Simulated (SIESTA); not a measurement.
Crystal: HfB.

```
Hf B
1.0
     0.00000    2.31000    2.31000
     2.31000    0.00000    2.31000
     2.31000    2.31000    0.00000
Hf B
1 1
Cartesian
  2.3100 2.3100 2.3100
  0.0000 0.0000 0.0000
```

```yaml
Program: SIESTA 5.4.2
Task: single point
Functional: PBE
Potentials_or_basis: PseudoDojo 0.4 standard (PBE files)
Basis: DZP (energy shift 0.003 Ry; two zetas on semicore shells)
Grid_cutoff: 800 Ry
Energy_shift: 0.003 Ry
k_mesh: 10 × 10 × 10
Occupations: fermi-dirac, width 0.05 eV
Spin: no spin polarisation
```

On this cell: pressure 31.7 GPa; largest force zero by symmetry; band gap on the k mesh none (metal or under the smearing width).

The same run follows on a disturbed copy (atoms moved at random, drawn with an rms of 0.05 Å):

```
CELL_PARAMETERS angstrom
0.00000 2.31000 2.31000
2.31000 0.00000 2.31000
2.31000 2.31000 0.00000
ATOMIC_POSITIONS crystal
Hf 0.49679 0.51141 0.50846
B 0.99035 0.99461 0.99282
```

Problem. What does the disturbed cell give?

Solution. The energy (extrapolated to zero smearing) moves by +31.8 meV/atom; pressure 32.5 GPa; largest force 1.241 eV/Å; band gap on the k mesh none (metal or under the smearing width).

Forces on the atoms (eV/Å):
```
Hf  -0.890 -0.595 -0.627
B    0.890  0.595  0.627
```

Stress tensor (GPa, compression positive):
```
33.06 -0.55 -0.58
-0.55 32.11 -0.39
-0.58 -0.39 32.21
```

Caveats: short orbitals over semicore shells can move pressures by several GPa; the basis of atomic orbitals isn't converged, which shifts pressures, moduli and gaps; the pressure on the cell as given is tens of GPa (some runs).

Time and hardware: of two timed runs behind this (PBE single point; inputs of 2 atoms), the shorter took 90 s of wall time and the longer 95 s, on one thread of Intel Xeon Platinum 8488C (Sapphire Rapids). Launch command: `siesta HfB.fdf > HfB.out 2>&1`. The hosts were shared, so the times are rough.
